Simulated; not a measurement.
**BaTiO3 (P4mm): equation of state**

Aim: the bulk modulus of BaTiO3 (P4mm) from energies at several volumes around the relaxed one, with shape and atoms relaxed at each.

The COD entry's cell or inner coordinates are ideal or old and differ from later refinements, so a difference from it is no clean test against experiment.

Method: DFT PBE, scalar-relativistic, plane waves, PAW.

These runs use a low cutoff (300 eV) and a coarse mesh on purpose, to show what cheap settings give: their numbers aren't properties of the material.

**1. Starting point**

It takes space group P4mm (No. 99, tetragonal). Conventional cell: a = 3.968 Å, b = 3.968 Å, c = 4.269 Å, α = 90.00°, β = 90.00°, γ = 90.00°. Around Ba (site symmetry 4mm) lie 12 O at 2.79 to 3.05 Å. Around Ti (site symmetry 4mm) lie 5 O at 1.79 to 2.00 Å. O (site symmetry 4mm) is surrounded by 1 Ti at 1.79 Å. Around O (site symmetry 2mm) lie 2 Ti at 2.00 Å and 2 Ba at 2.79 Å.

As a file:

```xyz
5
Lattice="3.9682 0.0000 0.0000 0.0000 3.9682 0.0000 0.0000 0.0000 4.2686" Properties=species:S:1:pos:R:3 pbc="T T T"
Ba    0.0000    0.0000   -0.0780
Ti    1.9841    1.9841    1.9958
O     1.9841    1.9841    0.2046
O     1.9841    0.0000    2.2320
O     0.0000    1.9841    2.2320
```

This cell comes from an earlier session at PBE: 13.443 Å³/atom at -0.01 GPa, on a 4×4×4 mesh.

Volume factors to run: 0.980, 1.020, 0.960, 1.040.

**2. Scaling the volume by 0.980**

input.yaml

```yaml
crystal:
  lattice:
    - [3.9415422776, 0.0, 0.0]
    - [0.0, 3.9415422776, 0.0]
    - [0.0, 0.0, 4.2399236195]
  atoms:
    - { symbol: Ba, position: [0.0, 0.0, -0.0182695213] }
    - { symbol: Ti, position: [0.5, 0.5, 0.4675609016], spin: 0.05 }
    - { symbol: O, position: [0.5, 0.5, 0.0479427261] }
    - { symbol: O, position: [0.5, 0.0, 0.5228829468] }
    - { symbol: O, position: [0.0, 0.5, 0.5228829468] }
basis:
  ecutwfc: 300
  ecutrho_ratio: 4
kpoints:
  mp_grid: { grid: [4, 4, 4] }
hamiltonian:
  xc: pbe
scf:
  occupations: { method: gaussian, width: 0.05 }
output:
  forces: true
  stress: true
  eigenvalues: true
  populations: true
magnetization:
  spin_polarized: true
relax:
  f_tol: 0.01
  max_steps: 40
  cell: { stress_tol: 0.1, fix: [volume] }
```

Launch:

```console
$ dft run input.yaml --threads 1 --pin off --max-ram 2560MiB --backend cpu --events-out ev --progress --plain --runs-dir out
```

The log of the run:

```text
Warning: basis.ecutwfc = 300 eV is below the records' recommended 420 eV, and the density's cutoff is lower with it unless basis.ecutrho_ratio is high enough to keep the records' density cutoff: compare with a run at a higher cutoff
Warning: basis.ecutrho_ratio = 4 (ecutrho = 1200 eV) is below the records' recommended 1680 eV
Warning: RAYON_NUM_THREADS=1 ignored (pool sized by the plan → 1); use --threads N
Engine: dft, aarch64-unknown-linux-gnu
Pseudopotentials: kind: paw
Pseudopotential: Ba, paw, valence charge 10, recommended cutoff 420 eV (normal), Ba.paw
Pseudopotential: Ti, paw, valence charge 12, recommended cutoff 420 eV (normal), Ti.paw
Pseudopotential: O, paw, valence charge 6, recommended cutoff 420 eV (normal), O.paw
Functional definition: PBE
  parameter kappa = 0.804
  parameter beta = 0.06672455060314922
  exchange = pbe_x(kappa = kappa, mu = beta*pi^2/3)
  correlation = pbe_c(beta = beta)
Crystal: 5 atoms, lattice volume = 65.870 Å³
Basis set: ecut = 300 eV, 779 PW (Γ), exchange–correlation on 48×48×48 points (8 copies of the dense FFT grid, shifted against one another)
Bands: 26, of which v1, the nominal top of the filled ones, is band 20 counted from 1 (19 counted from 0)
Symmetry: 8 space group operations
Space group: P4mm (ITA 99), of the structure as read, at distance tolerance 4.0e-5 Å
Magnetic group: BNS 99.163 (UNI 823), of the structure as read, at distance tolerance 4.0e-5 Å
k-points: 18 of 64 (time reversal used)
Non-local potential: Ba, projectors of the file, l = 0: 3, l = 1: 2, l = 2: 2, l = 3: 2
Non-local potential: Ti, projectors of the file, l = 0: 3, l = 1: 2, l = 2: 3, l = 3: 1
Non-local potential: O, projectors of the file, l = 0: 2, l = 1: 2, l = 2: 1
PAW form: soft (Blöchl's): semilocal exchange-correlation on the pseudo side does not see the compensation charge
PAW one-centre angular grid: Ba, 194 points (default); XC on 64 Gauss nodes
PAW one-centre angular grid: Ti, 590 points (default); XC on 64 Gauss nodes
PAW one-centre angular grid: O, 110 points (default); XC on 64 Gauss nodes
Initial density: superposition of atomic densities (chi_scale 0.1, normalization cell, long waves kept (reshape's long-wave potential 0.00 eV rms))
Starting moments: Σ|m| = 0.05 μB on 1 of 5 sites
Initial wavefunctions: pseudopotential atomic-orbital guess
Functional: x = pbe(κ = 0.804, μ = 0.2195149727645171), c = pbe(β = 0.06672455060314922)
SCF iter   1: F=—  HF=-10158.970275 eV  |F-HF|=—  |Δ(HF+E_count)|=         —  Δρ=2.92e-2 (↑2.92e-2 ↓2.83e-2)  dr2=1.92e0  dr2_m=8.14e-4  M=0.000 μB ∫|m|=0.020 μB  β_m=0.30  ethr=3.10e-3  ⟨swp⟩=7.0  Hψ=4805  notcnv=0
Mixer restart at iter 1: flushing history
preconditioner: auto → Resta (q_TF=auto, 2.511 Å⁻¹)  ε∞=5.3  [insulator: Δε(μ)=2.308 eV  Ē_g=12.127 eV  σ=0.050 eV  W_gap=1.00  n_scr=18 (ndim 8)  ℏωp=25.1 eV  f_vac=0.000  D(μ)=0.00/eV (n_scr^D=0)  ε∞_Penn≈5.3]
spin=Collinear: Resta preconditioning applied to the charge; magnetization (m = ρ↑ − ρ↓) channel mixes plain (no charge-response kernel on spin).
SCF iter   2: F=—  HF=-10158.389732 eV  |F-HF|=—  |Δ(HF+E_count)|=   5.81e-1  Δρ=1.96e-2 (↑1.96e-2 ↓1.91e-2)  dr2=9.32e-1  dr2_m=4.20e-4  M=0.000 μB ∫|m|=0.018 μB  β_m=0.60  ethr=3.10e-3  ⟨swp⟩=2.1  Hψ=1378  notcnv=0  defer=64
SCF iter   3: F=—  HF=-10158.051470 eV  |F-HF|=—  |Δ(HF+E_count)|=   3.38e-1  Δρ=5.68e-3 (↑5.40e-3 ↓5.68e-3)  dr2=7.62e-2  dr2_m=2.61e-5  M=0.000 μB ∫|m|=0.008 μB  β_m=0.75  ethr=2.33e-3  ⟨swp⟩=2.7  Hψ=1761  notcnv=0  defer=64
SCF iter   4: F=—  HF=-10158.080530 eV  |F-HF|=—  |Δ(HF+E_count)|=         —  Δρ=2.81e-3 (↑2.81e-3 ↓2.67e-3)  dr2=1.78e-2  dr2_m=1.43e-5  M=0.000 μB ∫|m|=0.003 μB  β_m=0.75  ethr=1.91e-4  ⟨swp⟩=2.4  Hψ=1952  notcnv=0  defer=67
Mixer restart at iter 4: flushing history
SCF iter   5: F=—  HF=-10158.080948 eV  |F-HF|=—  |Δ(HF+E_count)|=   4.17e-4  Δρ=2.04e-3 (↑1.95e-3 ↓2.04e-3)  dr2=9.14e-3  dr2_m=2.41e-6  M=0.000 μB ∫|m|=0.001 μB  β_m=0.68  ethr=4.44e-5  ⟨swp⟩=2.1  Hψ=1748  notcnv=0  defer=68
SCF iter   6: F=—  HF=-10158.080728 eV  |F-HF|=—  |Δ(HF+E_count)|=   2.19e-4  Δρ=7.67e-4 (↑7.67e-4 ↓7.49e-4)  dr2=1.46e-3  dr2_m=1.07e-6  M=0.000 μB ∫|m|=0.001 μB  β_m=0.80  ethr=2.29e-5  ⟨swp⟩=2.0  Hψ=1587  notcnv=0  defer=67
SCF iter   7: F=—  HF=-10158.081272 eV  |F-HF|=—  |Δ(HF+E_count)|=   5.43e-4  Δρ=5.29e-4 (↑5.29e-4 ↓5.11e-4)  dr2=6.44e-4  dr2_m=8.27e-8  M=0.000 μB ∫|m|=0.000 μB  β_m=0.58  ethr=3.64e-6  ⟨swp⟩=2.0  Hψ=1402  notcnv=0  defer=68
SCF iter   8: F=—  HF=-10158.081229 eV  |F-HF|=—  |Δ(HF+E_count)|=   4.23e-5  Δρ=1.39e-4 (↑1.38e-4 ↓1.39e-4)  dr2=5.15e-5  dr2_m=6.27e-9  M=0.000 μB ∫|m|=0.000 μB  β_m=0.79  ethr=1.61e-6  ⟨swp⟩=2.0  Hψ=1314  notcnv=0  defer=68
SCF iter   9: F=—  HF=-10158.081655 eV  |F-HF|=—  |Δ(HF+E_count)|=   4.25e-4  Δρ=4.12e-5 (↑4.06e-5 ↓4.12e-5)  dr2=3.04e-6  dr2_m=2.30e-10  M=0.000 μB ∫|m|=0.000 μB  β_m=0.76  ethr=1.29e-7  ⟨swp⟩=2.0  Hψ=1646  notcnv=0  defer=68
SCF iter  10: F=—  HF=-10158.081656 eV  |F-HF|=—  |Δ(HF+E_count)|=   9.61e-7  Δρ=1.55e-5 (↑1.54e-5 ↓1.55e-5)  dr2=4.48e-7  dr2_m=1.61e-11  M=0.000 μB ∫|m|=0.000 μB  β_m=0.88  ethr=7.60e-9  ⟨swp⟩=2.0  Hψ=1486  notcnv=0  defer=68
SCF iter  11: F=—  HF=-10158.081656 eV  |F-HF|=—  |Δ(HF+E_count)|=   2.44e-7  Δρ=4.53e-6 (↑4.53e-6 ↓4.53e-6)  dr2=7.10e-8  dr2_m=6.87e-13  M=0.000 μB ∫|m|=0.000 μB  β_m=0.94  ethr=1.12e-9  ⟨swp⟩=2.2  Hψ=1286  notcnv=0  defer=68
SCF iter  12: F=-10158.081656 eV  HF=-10158.081656 eV  |F-HF|=3.52e-9  |Δ(HF+E_count)|=   9.17e-9  Δρ=1.30e-6 (↑1.30e-6 ↓1.28e-6)  dr2=5.33e-9  dr2_m=1.60e-13  M=0.000 μB ∫|m|=0.000 μB  ethr=1.77e-10  ⟨swp⟩=7.8  Hψ=4102  notcnv=0
WARN: the starting moments were not kept: the SCF closed with an absolute magnetisation of 4.0e-7 μB, where they sum to 0.05 μB in size (1 site). That is at most 0.1 of that sum. Measured as dr2_m measures the in/out step, that magnetisation stands 3.4e-14 eV from none, at or under the dr2_threshold of 1.0e-7 eV: it is no larger than a step whose dr2_m would equal this threshold. The system may hold no moment; this SCF shows only that its start led to no more than that. To try another start: raise the starting moments (crystal.atoms[].spin, magnetization.per_species, magnetization.initial_magnetization, or on a non-collinear deck that types none of these the spinor_matrix: blocks that start its atoms; where the total moment is fixed, keep their sum and leave initial_magnetization as it is; typed ones take the place of any that the run laid by itself, positive ones on a crystal's lanthanoids without a Hubbard term where scf.initial_density.shell_occupations: [] is typed) or, if the notice of its spin-set hold's release reads "site moments contracting" or "site moments show no strong build", lengthen the hold (scf.mixing.spin_hold: { on: { confirm: 4 } }). Each may lead to a state that holds a moment. A second SCF, from the converged charge density, with the starting moments and any scf.initial_density.shell_occupations laid on it anew, would have followed, and was not run: the deck does not ask for one (magnetization.retry_lost_moments is false, the default). To let it run, set magnetization.retry_lost_moments: true and run the deck again, where that key's refused combinations let it; where memory then withholds it, that run's warning says so.
SCF 1 converged in 12 iterations: F = -10158.081656 eV  dr2 = 5.33e-9
relax step   1: F+E_penalty+E_count = -10158.08165605 eV  Δ(F+E_penalty+E_count) = +0.000e0 eV  max|allowed force component| = 2.977e-1 eV/Å  Δτ_max = 0.0000 Å  P = +3.275 GPa  Ω = 65.870 Å³  fix = [volume]  reactions: volume +3.275 GPa  (12 SCF iters, dr2 threshold 1.00e-7 eV, accepted)
[... from here on, the SCF cycles and remarks between the steps are left out ...]
relax step   2: F+E_penalty+E_count = -10158.08207951 eV  Δ(F+E_penalty+E_count) = -4.235e-4 eV  max|allowed force component| = 2.902e-1 eV/Å  Δτ_max = 0.0210 Å  P = +2.885 GPa  Ω = 65.870 Å³  energy of the carried Pulay correction = +3.136e-15 eV  fix = [volume]  reactions: volume +2.885 GPa  (8 SCF iters, dr2 threshold 5.00e-7 eV, accepted)
relax step   3: F+E_penalty+E_count = -10158.08362419 eV  Δ(F+E_penalty+E_count) = -1.545e-3 eV  max|allowed force component| = 1.413e-1 eV/Å  Δτ_max = 0.0114 Å  P = +2.838 GPa  Ω = 65.870 Å³  energy of the carried Pulay correction = +3.136e-15 eV  fix = [volume]  reactions: volume +2.838 GPa  (7 SCF iters, dr2 threshold 5.00e-7 eV, accepted)
relax step   4: F+E_penalty+E_count = -10158.08400980 eV  Δ(F+E_penalty+E_count) = -3.856e-4 eV  max|allowed force component| = 4.177e-2 eV/Å  Δτ_max = 0.0033 Å  P = +2.666 GPa  Ω = 65.870 Å³  energy of the carried Pulay correction = +3.136e-15 eV  fix = [volume]  reactions: volume +2.666 GPa  (8 SCF iters, dr2 threshold 5.00e-7 eV, accepted)
relax step   5: F+E_penalty+E_count = -10158.08412823 eV  Δ(F+E_penalty+E_count) = -1.184e-4 eV  max|allowed force component| = 1.273e-2 eV/Å  Δτ_max = 0.0035 Å  P = +2.583 GPa  Ω = 65.870 Å³  energy of the carried Pulay correction = +1.945e-13 eV  fix = [volume]  reactions: volume +2.583 GPa  (8 SCF iters, dr2 threshold 1.09e-7 eV, accepted)
relax step   6: F+E_penalty+E_count = -10158.08413611 eV  Δ(F+E_penalty+E_count) = -7.879e-6 eV  max|allowed force component| = 1.578e-3 eV/Å  Δτ_max = 0.0010 Å  P = +2.529 GPa  Ω = 65.870 Å³  fix = [volume]  reactions: volume +2.529 GPa  (8 SCF iters, dr2 threshold 1.01e-8 eV, accepted)
relax step   7: F+E_penalty+E_count = -10158.08711656 eV  Δ(F+E_penalty+E_count) = -2.980e-3 eV  max|allowed force component| = 1.704e-3 eV/Å  Δτ_max = 0.0000 Å  P = +2.577 GPa  Ω = 65.870 Å³  fix = [volume]  reactions: volume +2.577 GPa  stress off target by 7.59e-1 GPa on what of the cell is left free  SCF on the basis re-selected at this cell (its energy is not comparable with the rows above)  (8 SCF iters)
relax step   8: F+E_penalty+E_count = -10158.08627682 eV  Δ(F+E_penalty+E_count) = +8.397e-4 eV  max|allowed force component| = 2.038e-3 eV/Å  Δτ_max = 0.0042 Å  P = +2.261 GPa  Ω = 65.870 Å³  energy of the carried Pulay correction = -1.674e-3 eV  fix = [volume]  reactions: volume +2.261 GPa  (8 SCF iters, dr2 threshold 5.00e-7 eV, accepted)
relax step   9: F+E_penalty+E_count = -10158.09370153 eV  Δ(F+E_penalty+E_count) = -7.425e-3 eV  max|allowed force component| = 1.104e-2 eV/Å  Δτ_max = 0.0000 Å  P = +2.286 GPa  Ω = 65.870 Å³  fix = [volume]  reactions: volume +2.286 GPa  stress off target by 4.91e-1 GPa on what of the cell is left free  SCF on the basis re-selected at this cell (its energy is not comparable with the rows above)  (10 SCF iters)
relax step  10: F+E_penalty+E_count = -10158.09315712 eV  Δ(F+E_penalty+E_count) = +5.444e-4 eV  max|allowed force component| = 6.521e-4 eV/Å  Δτ_max = 0.0040 Å  P = +2.079 GPa  Ω = 65.870 Å³  energy of the carried Pulay correction = -9.549e-4 eV  fix = [volume]  reactions: volume +2.079 GPa  (7 SCF iters, dr2 threshold 5.00e-7 eV, accepted)
relax step  11: F+E_penalty+E_count = -10158.09513653 eV  Δ(F+E_penalty+E_count) = -1.979e-3 eV  max|allowed force component| = 8.248e-3 eV/Å  Δτ_max = 0.0000 Å  P = +2.092 GPa  Ω = 65.870 Å³  fix = [volume]  reactions: volume +2.092 GPa  stress off target by 3.21e-1 GPa on what of the cell is left free  SCF on the basis re-selected at this cell (its energy is not comparable with the rows above)  (9 SCF iters)
relax step  12: F+E_penalty+E_count = -10158.09464701 eV  Δ(F+E_penalty+E_count) = +4.895e-4 eV  max|allowed force component| = 1.891e-4 eV/Å  Δτ_max = 0.0016 Å  P = +1.991 GPa  Ω = 65.870 Å³  energy of the carried Pulay correction = -6.209e-4 eV  fix = [volume]  reactions: volume +1.991 GPa  (6 SCF iters, dr2 threshold 2.57e-7 eV, accepted)
relax step  13: F+E_penalty+E_count = -10158.08901751 eV  Δ(F+E_penalty+E_count) = +5.630e-3 eV  max|allowed force component| = 2.088e-3 eV/Å  Δτ_max = 0.0000 Å  P = +2.007 GPa  Ω = 65.870 Å³  fix = [volume]  reactions: volume +2.007 GPa  stress off target by 1.91e-1 GPa on what of the cell is left free  SCF on the basis re-selected at this cell (its energy is not comparable with the rows above)  (7 SCF iters)
relax step  14: F+E_penalty+E_count = -10158.08865610 eV  Δ(F+E_penalty+E_count) = +3.614e-4 eV  max|allowed force component| = 8.235e-4 eV/Å  Δτ_max = 0.0010 Å  P = +1.942 GPa  Ω = 65.870 Å³  energy of the carried Pulay correction = -4.108e-4 eV  fix = [volume]  reactions: volume +1.942 GPa  (7 SCF iters, dr2 threshold 9.15e-8 eV, accepted)
relax step  15: F+E_penalty+E_count = -10158.07912190 eV  Δ(F+E_penalty+E_count) = +9.534e-3 eV  max|allowed force component| = 3.777e-3 eV/Å  Δτ_max = 0.0000 Å  P = +1.961 GPa  Ω = 65.870 Å³  fix = [volume]  reactions: volume +1.961 GPa  stress off target by 1.01e-1 GPa on what of the cell is left free  SCF on the basis re-selected at this cell (its energy is not comparable with the rows above)  (7 SCF iters)
relax step  16: F+E_penalty+E_count = -10158.07895909 eV  Δ(F+E_penalty+E_count) = +1.628e-4 eV  max|allowed force component| = 3.485e-3 eV/Å  Δτ_max = 0.0006 Å  P = +1.926 GPa  Ω = 65.870 Å³  energy of the carried Pulay correction = -1.780e-4 eV  fix = [volume]  reactions: volume +1.926 GPa  (7 SCF iters, dr2 threshold 2.53e-8 eV, accepted)
relax step  17: F+E_penalty+E_count = -10158.08203853 eV  Δ(F+E_penalty+E_count) = -3.079e-3 eV  max|allowed force component| = 2.915e-3 eV/Å  Δτ_max = 0.0000 Å  P = +1.915 GPa  Ω = 65.870 Å³  fix = [volume]  reactions: volume +1.915 GPa  stress off target by 7.03e-2 GPa on what of the cell is left free  SCF on the basis re-selected at this cell (its energy is not comparable with the rows above)  (8 SCF iters)
basis re-selected at this cell: Δ(F+E_penalty+E_count) = -3.079e-3 eV, ΔP = -0.011 GPa vs the last step (what re-selecting the basis moved, of the pressure what is left beyond the Pulay correction that the steps carried, after the strain that the cell walked since its last selection, with what the two solves' SCF thresholds leave and, on support functions, any second-order correction that the steps lacked; it is no measure of the basis error at this ecutwfc). This SCF's stress stands 7.03e-2 GPa from its target on what of the cell is left free (relax.cell.stress_tol is 1.00e-1 GPa) and its largest allowed force component is 2.92e-3 eV/Å (relax.f_tol is 1.00e-2 eV/Å): within both
SCF converged after 8 iterations
Magnetization: 0.0000 μB (20.0000 up, 20.0000 down)
Absolute magnetization: 0.0000 μB (∫|ρ↑−ρ↓|, with the PAW one-centre terms)
Spin contamination: 0.0000 ħ² per cell (⟨S²⟩ above its minimum at these occupations)
Per-site moments (μB) at R_I (Å): [(4.001669082162275e-12, 1.1474309961338196), (5.932379242906975e-12, 0.7417081881264173), (-6.003712572380542e-11, 0.7417081881264173), (1.398556114322757e-11, 0.8216148672607181), (1.3985628548031426e-11, 0.8216148672607181)]
Free energy (F): -10158.082039 eV
Harris-Foulkes:  -10158.082039 eV  (|F-HF|=9.09e-12)
Internal energy: -10158.082039 eV  (E = F + TS)
E sigma→0 (E₀):  -10158.082039 eV
Fermi energy:    11.115350 eV
--- Per-component energies (eV) ---
  E_band       = -155.429053
  E_kinetic    = 980.407133
  E_local      = -2164.408954  (includes V_loc(G=0)·N_el)
  E_nonlocal   = 195.639091
  E_hartree    = 845.360874
  E_xc         = -494.048805
  E_vxc        = -549.422945  (∫ρ·V_xc dr)
  E_paw        = -6742.798958  (= ΣΔE_a)
  E_vpaw       = -308.394612  (= ΣTr[D̂ρ^β])
  E_aug_tail   = 0.029439  (compensation charges beyond the density's cutoff)
  E_ewald      = -2778.261859
  E_smearing   = -0.000000  (= −TS)
  E_closure    = 0.000000  (closes the sum)
  Σ components = -10158.082039   (vs F -10158.082039, Δ=0.00e0)
--- Forces (eV/Å), atoms counted from 1 ---
  atom   1  Ba    -0.00000000    -0.00000000     0.00146858
  atom   2  Ti    -0.00000000    -0.00000000    -0.00293605
  atom   3  O     -0.00000000    -0.00000000     0.00133945
  atom   4  O      0.00000000    -0.00000000     0.00001190
  atom   5  O     -0.00000000     0.00000000     0.00001190
  max |Σ_I F_I| component: 1.04e-4 eV/Å
--- Stress (GPa, compression-positive) ---
        1.949939       0.000000      -0.000000
        0.000000       1.949939       0.000000
       -0.000000       0.000000       1.844553
  P = ⅓ Tr σ = 1.9148 GPa (19.148 kbar)
--- Band table (eV; the first three rows and the last of 36) ---
  k-point 0 ↑: bands = ["-46.4236", "-22.7741", "-22.6253", "-22.6253", "-14.8510", "-6.9336", "-6.3675", "-6.1991", "-0.0725", "0.0138", "0.0138", "7.5773", "7.7087", "7.7087", "8.3474", "8.3474", "8.7515", "9.2309", "9.6222", "9.6222", "12.0379", "12.7154", "12.7154", "14.3013", "14.5572", "14.7546"]
[... 3 lines left out ...]
--- Relaxed structure (11 steps of the walk, 11 accepted, 6 SCFs on fresh bases) ---
  F+E_penalty+E_count = -10158.08203853 eV   max|allowed force component| = 2.915e-3 eV/Å   (the final SCF, on the basis selected at the relaxed cell)
  cell:  # Å, volume = 65.8704 Å³
    - [3.960651375854726, -4.605137714151923e-33, -5.806120913806655e-18]
    - [-4.605137714151923e-33, 3.960651375854726, -2.0112234098541052e-32]
    - [-6.245653976623417e-18, -2.1634763853716908e-32, 4.199109290437756]
  atoms:
    - { symbol: Ba, position: [1.0454949018533357e-18, -6.22994885288637e-35, -0.013267082350772343] }
    - { symbol: Ti, position: [0.49999999999999994, 0.49999999999999994, 0.4707044550276325] }
    - { symbol: O, position: [0.49999999999999994, 0.49999999999999994, 0.04249924966214113] }
    - { symbol: O, position: [0.49999999999999994, -4.715216190615958e-34, 0.5215316888304993] }
    - { symbol: O, position: [-2.82408907442993e-19, 0.49999999999999994, 0.5215316888304993] }
--- Löwdin populations: 5 sites ---
  site symbol       q [e]    m [muB]
     0     Ba      8.2258     0.0000
     1     Ti     10.8065     0.0000
     2      O      6.8494    -0.0000
     3      O      6.8912     0.0000
     4      O      6.8912     0.0000
  spilling = 0.008400 (of n_electrons = 40.000000)
```

Run time: 2.3 min. Hardware: 1 thread of Arm Neoverse N1, shared host; peak memory 0.35 GiB.

How the relaxation went:

| step | energy from step 1 (meV/atom) | largest force component (eV/Å) | pressure (GPa) | volume (Å³/atom) |
| --- | --- | --- | --- | --- |
| 1 | 0.0 | 0.298 | 3.27 | 13.174 |
| 2 | -0.1 | 0.290 | 2.89 | 13.174 |
| 3 | -0.4 | 0.141 | 2.84 | 13.174 |
| 4 | -0.5 | 0.042 | 2.67 | 13.174 |
| 5 | -0.5 | 0.013 | 2.58 | 13.174 |
| 6 | -0.5 | 0.002 | 2.53 | 13.174 |
| 7 | -1.1 | 0.002 | 2.58 | 13.174 |
| 8 | -0.9 | 0.002 | 2.26 | 13.174 |
| 9 | -2.4 | 0.011 | 2.29 | 13.174 |
| 10 | -2.3 | 0.001 | 2.08 | 13.174 |
| 11 | -2.7 | 0.008 | 2.09 | 13.174 |
| 12 | -2.6 | 0.000 | 1.99 | 13.174 |
| 13 | -1.5 | 0.002 | 2.01 | 13.174 |
| 14 | -1.4 | 0.001 | 1.94 | 13.174 |
| 15 | 0.5 | 0.004 | 1.96 | 13.174 |
| 16 | 0.5 | 0.003 | 1.93 | 13.174 |
| 17 | -0.1 | 0.003 | 1.91 | 13.174 |

Step 1 is the start. Steps 7, 9, 11, 13, 15 repeat a cell on a basis chosen anew, so the energy can jump there without a move. Step 17 repeats the geometry before it on a plane-wave basis chosen anew for the final cell, which shifts the energy by -0.6 meV/atom.

Result: volume 13.174 Å³/atom, pressure 1.91 GPa, gap on the mesh 1.85 eV, no moment left.

(Continued in part 2 of 4.)
